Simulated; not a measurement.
**GaS (quartet): PBE, BLYP, r2SCAN, B97M-V, PBE0, B3LYP over vertical spin and charge gaps, def2-QZVPP**

Aim: run GaS (quartet) with these functionals over vertical spin and charge gaps, and hold them against the top wave-function level at the same points.

The runs use an electronic-structure code, Gaussian basis; def2-QZVPP, all electrons in the functionals.

The runs, in order: PBE, BLYP, r2SCAN, B97M-V, PBE0, B3LYP, at charge 0, quartet; charge 0, doublet; charge 0, sextet; charge 1, triplet; charge 1, quintet.

10 further runs of the same task are left out: 10 set aside as unsound or not needed.

## (1) The geometry

The geometry is a PBE0/def2-TZVP stationary point (not a proven minimum). No spin-orbit coupling is included. The filled d shell of Ga may be among the frozen orbitals whatever the setting's name suggests; the logs give the count.

2 atoms, charge 0, spin multiplicity 4.

Atoms are counted from 1 here; the program's logs count them from 0.

Bond lengths: S1–Ga2 2.293 Å.

No dispersion term is added; B97M-V holds VV10 nonlocal correlation. B3LYP takes the VWN-RPA correlation.

The geometry shown and the zero of energy belong to the point charge 0, quartet. The yardstick, RCCSD(T), and other wave-function levels (R restricted, U unrestricted, valence and pair active spaces) come from earlier runs.

## (2) PBE, charge 0, quartet

in.yaml reads:

```yaml
crystal:
  periodic: [false, false, false]
  atoms:
    - {symbol: S, position_ang: [0.000000, 0.000000, 0.000000]}
    - {symbol: Ga, position_ang: [0.000000, 0.000000, 2.293300]}
basis:
  gaussian: {orbitals: "def2-QZVPP.json"}
magnetization: {spin_polarized: true, initial_magnetization: 3}
hamiltonian: {xc: {name: PBE}}
output: {orbitals: {seedname: orbitals}}
```

On the command line:

```sh
$ dft run in.yaml --threads 1 --pin off --events-out ev --progress --plain --max-ram 2393MiB
```

Log, cut to the lines that bear on the results:

```text
Functional definition: PBE
  name "PBE"
  cite "Perdew, Burke & Ernzerhof, Phys. Rev. Lett. 77, 3865 (1996) doi:10.1103/PhysRevLett.77.3865"
  parent pbe
[...]
833 factors; their error is unknown
[...]
mean field -63199.55363881 eV, -2322.5407580301 hartree, gradient 1.1e-5 eV, S^2 3.756083; 10 other end points of the search recorded, 0 dependent functions left out
reference -63199.55367518 eV, -2322.5407593669 hartree; 25, 22 occupied and 134, 137 virtual orbitals, 833 factors
Total energy: -63199.55367518 eV, -2322.5407593669 hartree
```

It took 23 s on 1 thread of Arm Neoverse V1, shared host; peak memory 0.32 GiB.

From the report: ⟨S²⟩ of the determinant 3.756 (pure quartet: 3.75).

## (3) PBE, charge 0, doublet

Changes to in.yaml since step 2:

```diff
@@ -7,3 +7,3 @@
   gaussian: {orbitals: "def2-QZVPP.json"}
-magnetization: {spin_polarized: true, initial_magnetization: 3}
+magnetization: {spin_polarized: true, initial_magnetization: 1}
 hamiltonian: {xc: {name: PBE}}
```

The command is unchanged.

Log, cut to the lines that bear on the results:

```text
Functional definition: PBE
  name "PBE"
  cite "Perdew, Burke & Ernzerhof, Phys. Rev. Lett. 77, 3865 (1996) doi:10.1103/PhysRevLett.77.3865"
  parent pbe
[...]
833 factors; their error is unknown
[...]
mean field -63202.49064350 eV, -2322.6486909619 hartree, gradient 3.2e-6 eV, S^2 0.754968; 4 other end points of the search recorded, 0 dependent functions left out
reference -63202.49067658 eV, -2322.6486921775 hartree; 24, 23 occupied and 135, 136 virtual orbitals, 833 factors
Total energy: -63202.49067658 eV, -2322.6486921775 hartree
```

It took 18 s on 1 thread of Arm Neoverse V1, shared host; peak memory 0.32 GiB.

From the report: ⟨S²⟩ of the determinant 0.755 (pure doublet: 0.75).

From charge 0, quartet: -2.937 eV.

## (4) PBE, charge 0, sextet

Changes to in.yaml since step 3:

```diff
@@ -7,3 +7,3 @@
   gaussian: {orbitals: "def2-QZVPP.json"}
-magnetization: {spin_polarized: true, initial_magnetization: 1}
+magnetization: {spin_polarized: true, initial_magnetization: 5}
 hamiltonian: {xc: {name: PBE}}
```

The command is unchanged.

Log, cut to the lines that bear on the results:

```text
Functional definition: PBE
  name "PBE"
  cite "Perdew, Burke & Ernzerhof, Phys. Rev. Lett. 77, 3865 (1996) doi:10.1103/PhysRevLett.77.3865"
  parent pbe
[...]
833 factors; their error is unknown
[...]
mean field -63195.25079800 eV, -2322.3826315469 hartree, gradient 2.5e-5 eV, S^2 8.754636; 0 other end points of the search recorded, 0 dependent functions left out
reference -63195.25083614 eV, -2322.3826329486 hartree; 26, 21 occupied and 133, 138 virtual orbitals, 833 factors
Total energy: -63195.25083614 eV, -2322.3826329486 hartree
```

It took 3.9 s on 1 thread of Arm Neoverse V1, shared host.

From the report: ⟨S²⟩ of the determinant 8.755 (pure sextet: 8.75).

From charge 0, quartet: +4.303 eV.

## (5) PBE, charge 1, triplet

Changes to in.yaml since step 4:

```diff
@@ -7,3 +7,4 @@
   gaussian: {orbitals: "def2-QZVPP.json"}
-magnetization: {spin_polarized: true, initial_magnetization: 5}
+total_charge: 1
+magnetization: {spin_polarized: true, initial_magnetization: 2}
 hamiltonian: {xc: {name: PBE}}
```

Launched as before.

Log, cut to the lines that bear on the results:

```text
Functional definition: PBE
  name "PBE"
  cite "Perdew, Burke & Ernzerhof, Phys. Rev. Lett. 77, 3865 (1996) doi:10.1103/PhysRevLett.77.3865"
  parent pbe
[...]
833 factors; their error is unknown
[...]
mean field -63193.56301632 eV, -2322.3206067143 hartree, gradient 2.3e-5 eV, S^2 2.006711; 6 other end points of the search recorded, 0 dependent functions left out
reference -63193.56305375 eV, -2322.3206080899 hartree; 24, 22 occupied and 135, 137 virtual orbitals, 833 factors
Total energy: -63193.56305375 eV, -2322.3206080899 hartree
```

Wall time 13 s (1 thread of Arm Neoverse V1, shared host); peak memory 0.29 GiB.

From the report: ⟨S²⟩ of the determinant 2.007 (pure triplet: 2.00).

From charge 0, quartet: +5.991 eV.

## (6) PBE, charge 1, quintet

Changes to in.yaml since step 5:

```diff
@@ -8,3 +8,3 @@
 total_charge: 1
-magnetization: {spin_polarized: true, initial_magnetization: 2}
+magnetization: {spin_polarized: true, initial_magnetization: 4}
 hamiltonian: {xc: {name: PBE}}
```

Same command.

Log, cut to the lines that bear on the results:

```text
Functional definition: PBE
  name "PBE"
  cite "Perdew, Burke & Ernzerhof, Phys. Rev. Lett. 77, 3865 (1996) doi:10.1103/PhysRevLett.77.3865"
  parent pbe
[...]
833 factors; their error is unknown
[...]
mean field -63189.42584290 eV, -2322.1685683952 hartree, gradient 1.9e-5 eV, S^2 6.004568; 1 other end points of the search recorded, 0 dependent functions left out
reference -63189.42588832 eV, -2322.1685700645 hartree; 25, 21 occupied and 134, 138 virtual orbitals, 833 factors
Total energy: -63189.42588832 eV, -2322.1685700645 hartree
```

Wall time 6.5 s (1 thread of Arm Neoverse V1, shared host); peak memory 0.28 GiB.

From the report: ⟨S²⟩ of the determinant 6.005 (pure quintet: 6.00).

From charge 0, quartet: +10.128 eV.

## (7) BLYP, charge 0, quartet

in.yaml reads:

```yaml
crystal:
  periodic: [false, false, false]
  atoms:
    - {symbol: S, position_ang: [0.000000, 0.000000, 0.000000]}
    - {symbol: Ga, position_ang: [0.000000, 0.000000, 2.293300]}
basis:
  gaussian: {orbitals: "def2-QZVPP.json"}
magnetization: {spin_polarized: true, initial_magnetization: 3}
hamiltonian: {xc: {name: BLYP}}
```

The command is unchanged.

Log, cut to the lines that bear on the results:

```text
Functional definition: BLYP
  name "BLYP"
  cite "Becke, Phys. Rev. A 38, 3098 (1988) doi:10.1103/PhysRevA.38.3098"
  cite "Lee, Yang & Parr, Phys. Rev. B 37, 785 (1988) doi:10.1103/PhysRevB.37.785"
[...]
833 factors; their error is unknown
[...]
mean field -63214.24167890 eV, -2323.0805335477 hartree, gradient 1.1e-5 eV, S^2 3.754886; 10 other end points of the search recorded, 0 dependent functions left out
reference -63214.24192600 eV, -2323.0805426284 hartree; 25, 22 occupied and 134, 137 virtual orbitals, 833 factors
Total energy: -63214.24192600 eV, -2323.0805426284 hartree
```

Run time: 24 s. Hardware: 1 thread of Arm Neoverse V1, shared host; peak memory 0.32 GiB.

From the report: ⟨S²⟩ of the determinant 3.755 (pure quartet: 3.75).

## (8) BLYP, charge 0, doublet

Changes to in.yaml since step 7:

```diff
@@ -7,3 +7,3 @@
   gaussian: {orbitals: "def2-QZVPP.json"}
-magnetization: {spin_polarized: true, initial_magnetization: 3}
+magnetization: {spin_polarized: true, initial_magnetization: 1}
 hamiltonian: {xc: {name: BLYP}}
```

Same command.

Log, cut to the lines that bear on the results:

```text
Functional definition: BLYP
  name "BLYP"
  cite "Becke, Phys. Rev. A 38, 3098 (1988) doi:10.1103/PhysRevA.38.3098"
  cite "Lee, Yang & Parr, Phys. Rev. B 37, 785 (1988) doi:10.1103/PhysRevB.37.785"
[...]
833 factors; their error is unknown
[...]
mean field -63217.32687773 eV, -2323.1939125136 hartree, gradient 2.4e-6 eV, S^2 0.754759; 9 other end points of the search recorded, 0 dependent functions left out
reference -63217.32712189 eV, -2323.1939214863 hartree; 24, 23 occupied and 135, 136 virtual orbitals, 833 factors
Total energy: -63217.32712189 eV, -2323.1939214863 hartree
```

It took 29 s on 1 thread of Arm Neoverse V1, shared host; peak memory 0.31 GiB.

From the report: ⟨S²⟩ of the determinant 0.755 (pure doublet: 0.75).

From charge 0, quartet: -3.085 eV.

## (9) BLYP, charge 0, sextet

Changes to in.yaml since step 8:

```diff
@@ -7,3 +7,3 @@
   gaussian: {orbitals: "def2-QZVPP.json"}
-magnetization: {spin_polarized: true, initial_magnetization: 1}
+magnetization: {spin_polarized: true, initial_magnetization: 5}
 hamiltonian: {xc: {name: BLYP}}
```

Same command.

Log, cut to the lines that bear on the results:

```text
Functional definition: BLYP
  name "BLYP"
  cite "Becke, Phys. Rev. A 38, 3098 (1988) doi:10.1103/PhysRevA.38.3098"
  cite "Lee, Yang & Parr, Phys. Rev. B 37, 785 (1988) doi:10.1103/PhysRevB.37.785"
[...]
833 factors; their error is unknown
[...]
mean field -63209.67411754 eV, -2322.9126787638 hartree, gradient 5.9e-5 eV, S^2 8.753404; 0 other end points of the search recorded, 0 dependent functions left out
reference -63209.67437001 eV, -2322.9126880419 hartree; 26, 21 occupied and 133, 138 virtual orbitals, 833 factors
Total energy: -63209.67437001 eV, -2322.9126880419 hartree
```

Run time: 4.1 s. Hardware: 1 thread of Arm Neoverse V1, shared host.

From the report: ⟨S²⟩ of the determinant 8.753 (pure sextet: 8.75).

From charge 0, quartet: +4.568 eV.

## (10) BLYP, charge 1, triplet

Changes to in.yaml since step 9:

```diff
@@ -7,3 +7,4 @@
   gaussian: {orbitals: "def2-QZVPP.json"}
-magnetization: {spin_polarized: true, initial_magnetization: 5}
+total_charge: 1
+magnetization: {spin_polarized: true, initial_magnetization: 2}
 hamiltonian: {xc: {name: BLYP}}
```

Launched as before.

Log, cut to the lines that bear on the results:

```text
Functional definition: BLYP
  name "BLYP"
  cite "Becke, Phys. Rev. A 38, 3098 (1988) doi:10.1103/PhysRevA.38.3098"
  cite "Lee, Yang & Parr, Phys. Rev. B 37, 785 (1988) doi:10.1103/PhysRevB.37.785"
[...]
833 factors; their error is unknown
[...]
mean field -63208.48608764 eV, -2322.8690194699 hartree, gradient 1.6e-5 eV, S^2 2.005455; 6 other end points of the search recorded, 0 dependent functions left out
reference -63208.48634994 eV, -2322.8690291093 hartree; 24, 22 occupied and 135, 137 virtual orbitals, 833 factors
Total energy: -63208.48634994 eV, -2322.8690291093 hartree
```

It took 16 s on 1 thread of Arm Neoverse V1, shared host; peak memory 0.29 GiB.

From the report: ⟨S²⟩ of the determinant 2.005 (pure triplet: 2.00).

From charge 0, quartet: +5.756 eV.

## (11) BLYP, charge 1, quintet

Changes to in.yaml since step 10:

```diff
@@ -8,3 +8,3 @@
 total_charge: 1
-magnetization: {spin_polarized: true, initial_magnetization: 2}
+magnetization: {spin_polarized: true, initial_magnetization: 4}
 hamiltonian: {xc: {name: BLYP}}
```

Same command.

Log, cut to the lines that bear on the results:

```text
Functional definition: BLYP
  name "BLYP"
  cite "Becke, Phys. Rev. A 38, 3098 (1988) doi:10.1103/PhysRevA.38.3098"
  cite "Lee, Yang & Parr, Phys. Rev. B 37, 785 (1988) doi:10.1103/PhysRevB.37.785"
[...]
833 factors; their error is unknown
[...]
mean field -63204.14930829 eV, -2322.7096457686 hartree, gradient 1.8e-5 eV, S^2 6.003550; 1 other end points of the search recorded, 0 dependent functions left out
reference -63204.14957661 eV, -2322.7096556293 hartree; 25, 21 occupied and 134, 138 virtual orbitals, 833 factors
Total energy: -63204.14957661 eV, -2322.7096556293 hartree
```

Run time: 6.5 s. Hardware: 1 thread of Arm Neoverse V1, shared host; peak memory 0.3 GiB.

From the report: ⟨S²⟩ of the determinant 6.004 (pure quintet: 6.00).

From charge 0, quartet: +10.092 eV.

## (12) r2SCAN, charge 0, quartet

in.yaml reads:

```yaml
crystal:
  periodic: [false, false, false]
  atoms:
    - {symbol: S, position_ang: [0.000000, 0.000000, 0.000000]}
    - {symbol: Ga, position_ang: [0.000000, 0.000000, 2.293300]}
basis:
  gaussian: {orbitals: "def2-QZVPP.json"}
magnetization: {spin_polarized: true, initial_magnetization: 3}
hamiltonian: {xc: {name: r2SCAN}}
```

The command is unchanged.

Log, cut to the lines that bear on the results:

```text
Functional definition: r2SCAN
  name "r2SCAN"
  cite "Furness, Kaplan, Ning, Perdew & Sun, J. Phys. Chem. Lett. 11, 8208 (2020) doi:10.1021/acs.jpclett.0c02405"
  cite "Furness, Kaplan, Ning, Perdew & Sun, J. Phys. Chem. Lett. 11, 9248 (2020) doi:10.1021/acs.jpclett.0c03077"
  parent r2scan
[...]
833 factors; their error is unknown
[...]
mean field -63210.99212202 eV, -2322.9611145350 hartree, gradient 6.8e-6 eV, S^2 3.763318; 10 other end points of the search recorded, 0 dependent functions left out
reference -63210.99213972 eV, -2322.9611151853 hartree; 25, 22 occupied and 134, 137 virtual orbitals, 833 factors
Total energy: -63210.99213972 eV, -2322.9611151853 hartree
```

It took 80 s on 1 thread of Arm Neoverse V1, shared host; peak memory 0.37 GiB.

From the report: ⟨S²⟩ of the determinant 3.763 (pure quartet: 3.75).

## (13) r2SCAN, charge 0, doublet

Changes to in.yaml since step 12:

```diff
@@ -7,3 +7,3 @@
   gaussian: {orbitals: "def2-QZVPP.json"}
-magnetization: {spin_polarized: true, initial_magnetization: 3}
+magnetization: {spin_polarized: true, initial_magnetization: 1}
 hamiltonian: {xc: {name: r2SCAN}}
```

The command is unchanged.

Log, cut to the lines that bear on the results:

```text
Functional definition: r2SCAN
  name "r2SCAN"
  cite "Furness, Kaplan, Ning, Perdew & Sun, J. Phys. Chem. Lett. 11, 8208 (2020) doi:10.1021/acs.jpclett.0c02405"
  cite "Furness, Kaplan, Ning, Perdew & Sun, J. Phys. Chem. Lett. 11, 9248 (2020) doi:10.1021/acs.jpclett.0c03077"
  parent r2scan
[...]
833 factors; their error is unknown
[...]
mean field -63213.70065239 eV, -2323.0606511900 hartree, gradient 3.0e-6 eV, S^2 0.769337; 6 other end points of the search recorded, 0 dependent functions left out
reference -63213.70066842 eV, -2323.0606517790 hartree; 24, 23 occupied and 135, 136 virtual orbitals, 833 factors
Total energy: -63213.70066842 eV, -2323.0606517790 hartree
```

It took 69 s on 1 thread of Arm Neoverse V1, shared host; peak memory 0.36 GiB.

From the report: ⟨S²⟩ of the determinant 0.769 (pure doublet: 0.75).

From charge 0, quartet: -2.709 eV.

## (14) r2SCAN, charge 0, sextet

Changes to in.yaml since step 13:

```diff
@@ -7,3 +7,3 @@
   gaussian: {orbitals: "def2-QZVPP.json"}
-magnetization: {spin_polarized: true, initial_magnetization: 1}
+magnetization: {spin_polarized: true, initial_magnetization: 5}
 hamiltonian: {xc: {name: r2SCAN}}
```

Launched as before.

Log, cut to the lines that bear on the results:

```text
Functional definition: r2SCAN
  name "r2SCAN"
  cite "Furness, Kaplan, Ning, Perdew & Sun, J. Phys. Chem. Lett. 11, 8208 (2020) doi:10.1021/acs.jpclett.0c02405"
  cite "Furness, Kaplan, Ning, Perdew & Sun, J. Phys. Chem. Lett. 11, 9248 (2020) doi:10.1021/acs.jpclett.0c03077"
  parent r2scan
[...]
833 factors; their error is unknown
[...]
mean field -63206.94177988 eV, -2322.8122672066 hartree, gradient 1.4e-5 eV, S^2 8.759715; 0 other end points of the search recorded, 0 dependent functions left out
reference -63206.94179757 eV, -2322.8122678566 hartree; 26, 21 occupied and 133, 138 virtual orbitals, 833 factors
Total energy: -63206.94179757 eV, -2322.8122678566 hartree
```

Run time: 11 s. Hardware: 1 thread of Arm Neoverse V1, shared host.

From the report: ⟨S²⟩ of the determinant 8.760 (pure sextet: 8.75).

From charge 0, quartet: +4.050 eV.

## (15) r2SCAN, charge 1, triplet

Changes to in.yaml since step 14:

```diff
@@ -7,3 +7,4 @@
   gaussian: {orbitals: "def2-QZVPP.json"}
-magnetization: {spin_polarized: true, initial_magnetization: 5}
+total_charge: 1
+magnetization: {spin_polarized: true, initial_magnetization: 2}
 hamiltonian: {xc: {name: r2SCAN}}
```

The command is unchanged.

Log, cut to the lines that bear on the results:

```text
Functional definition: r2SCAN
  name "r2SCAN"
  cite "Furness, Kaplan, Ning, Perdew & Sun, J. Phys. Chem. Lett. 11, 8208 (2020) doi:10.1021/acs.jpclett.0c02405"
  cite "Furness, Kaplan, Ning, Perdew & Sun, J. Phys. Chem. Lett. 11, 9248 (2020) doi:10.1021/acs.jpclett.0c03077"
  parent r2scan
[...]
833 factors; their error is unknown
[...]
mean field -63204.81281246 eV, -2322.7340290972 hartree, gradient 2.3e-5 eV, S^2 2.017213; 6 other end points of the search recorded, 0 dependent functions left out
reference -63204.81282664 eV, -2322.7340296182 hartree; 24, 22 occupied and 135, 137 virtual orbitals, 833 factors
Total energy: -63204.81282664 eV, -2322.7340296182 hartree
```

Run time: 34 s. Hardware: 1 thread of Arm Neoverse V1, shared host; peak memory 0.33 GiB.

From the report: ⟨S²⟩ of the determinant 2.017 (pure triplet: 2.00).

From charge 0, quartet: +6.179 eV.

## (16) r2SCAN, charge 1, quintet

Changes to in.yaml since step 15:

```diff
@@ -8,3 +8,3 @@
 total_charge: 1
-magnetization: {spin_polarized: true, initial_magnetization: 2}
+magnetization: {spin_polarized: true, initial_magnetization: 4}
 hamiltonian: {xc: {name: r2SCAN}}
```

Launched as before.

Log, cut to the lines that bear on the results:

```text
Functional definition: r2SCAN
  name "r2SCAN"
  cite "Furness, Kaplan, Ning, Perdew & Sun, J. Phys. Chem. Lett. 11, 8208 (2020) doi:10.1021/acs.jpclett.0c02405"
  cite "Furness, Kaplan, Ning, Perdew & Sun, J. Phys. Chem. Lett. 11, 9248 (2020) doi:10.1021/acs.jpclett.0c03077"
  parent r2scan
[...]
833 factors; their error is unknown
[...]
mean field -63200.94299799 eV, -2322.5918160385 hartree, gradient 7.0e-5 eV, S^2 6.010348; 1 other end points of the search recorded, 0 dependent functions left out
reference -63200.94301772 eV, -2322.5918167633 hartree; 25, 21 occupied and 134, 138 virtual orbitals, 833 factors
Total energy: -63200.94301772 eV, -2322.5918167633 hartree
```

Run time: 15 s. Hardware: 1 thread of Arm Neoverse V1, shared host; peak memory 0.3 GiB.

From the report: ⟨S²⟩ of the determinant 6.010 (pure quintet: 6.00).

From charge 0, quartet: +10.049 eV.

## (17) B97M-V, charge 0, quartet

in.yaml reads:

```yaml
crystal:
  periodic: [false, false, false]
  atoms:
    - {symbol: S, position_ang: [0.000000, 0.000000, 0.000000]}
    - {symbol: Ga, position_ang: [0.000000, 0.000000, 2.293300]}
basis:
  gaussian: {orbitals: "def2-QZVPP.json"}
magnetization: {spin_polarized: true, initial_magnetization: 3}
hamiltonian: {xc: {name: B97M-V}}
```

Launched as before.

Log, cut to the lines that bear on the results:

```text
Functional definition: B97M-V
  name "B97M-V"
  cite "Mardirossian & Head-Gordon, J. Chem. Phys. 142, 074111 (2015) doi:10.1063/1.4907719"
  cite "Becke, J. Chem. Phys. 107, 8554 (1997) doi:10.1063/1.475007"
  cite "Vydrov & Van Voorhis, J. Chem. Phys. 133, 244103 (2010) doi:10.1063/1.3521275"
  # Of w^i u^j: cxij and so on, Table III.
[...]
  gx(w, u) = cx00 + cx01*u + cx02*u^2 + (cx10 + cx11*u)*w
[...]
  gos(w, u) = cos00 + cos01*u + cos03*u^3 + cos10*w + cos32*w^3*u^2
[...]
      + integral(e_c_pw_mod_opposite_spin*gos(b97_w_opposite, b97_u_opposite)) + vv10(b, c)
833 factors; their error is unknown
[...]
mean field -63198.83111325 eV, -2322.5142057056 hartree, gradient 1.7e-5 eV, S^2 3.757389; 10 other end points of the search recorded, 0 dependent functions left out
reference -63198.83116489 eV, -2322.5142076033 hartree; 25, 22 occupied and 134, 137 virtual orbitals, 833 factors
Total energy: -63198.83116489 eV, -2322.5142076033 hartree
```

Run time: 1.7 min. Hardware: 1 thread of Arm Neoverse V1, shared host; peak memory 0.43 GiB.

From the report: ⟨S²⟩ of the determinant 3.757 (pure quartet: 3.75).

## (18) B97M-V, charge 0, doublet

Changes to in.yaml since step 17:

```diff
@@ -7,3 +7,3 @@
   gaussian: {orbitals: "def2-QZVPP.json"}
-magnetization: {spin_polarized: true, initial_magnetization: 3}
+magnetization: {spin_polarized: true, initial_magnetization: 1}
 hamiltonian: {xc: {name: B97M-V}}
```

Same command.

Log, cut to the lines that bear on the results:

```text
Functional definition: B97M-V
  name "B97M-V"
  cite "Mardirossian & Head-Gordon, J. Chem. Phys. 142, 074111 (2015) doi:10.1063/1.4907719"
  cite "Becke, J. Chem. Phys. 107, 8554 (1997) doi:10.1063/1.475007"
  cite "Vydrov & Van Voorhis, J. Chem. Phys. 133, 244103 (2010) doi:10.1063/1.3521275"
  # Of w^i u^j: cxij and so on, Table III.
[...]
  gx(w, u) = cx00 + cx01*u + cx02*u^2 + (cx10 + cx11*u)*w
[...]
  gos(w, u) = cos00 + cos01*u + cos03*u^3 + cos10*w + cos32*w^3*u^2
[...]
      + integral(e_c_pw_mod_opposite_spin*gos(b97_w_opposite, b97_u_opposite)) + vv10(b, c)
833 factors; their error is unknown
[...]
mean field -63201.82637499 eV, -2322.6242795444 hartree, gradient 4.9e-6 eV, S^2 0.758967; 9 other end points of the search recorded, 0 dependent functions left out
reference -63201.82642224 eV, -2322.6242812809 hartree; 24, 23 occupied and 135, 136 virtual orbitals, 833 factors
Total energy: -63201.82642224 eV, -2322.6242812809 hartree
```

It took 92 s on 1 thread of Arm Neoverse V1, shared host; peak memory 0.41 GiB.

From the report: ⟨S²⟩ of the determinant 0.759 (pure doublet: 0.75).

From charge 0, quartet: -2.995 eV.

(Part 1 of 2 ends here.)
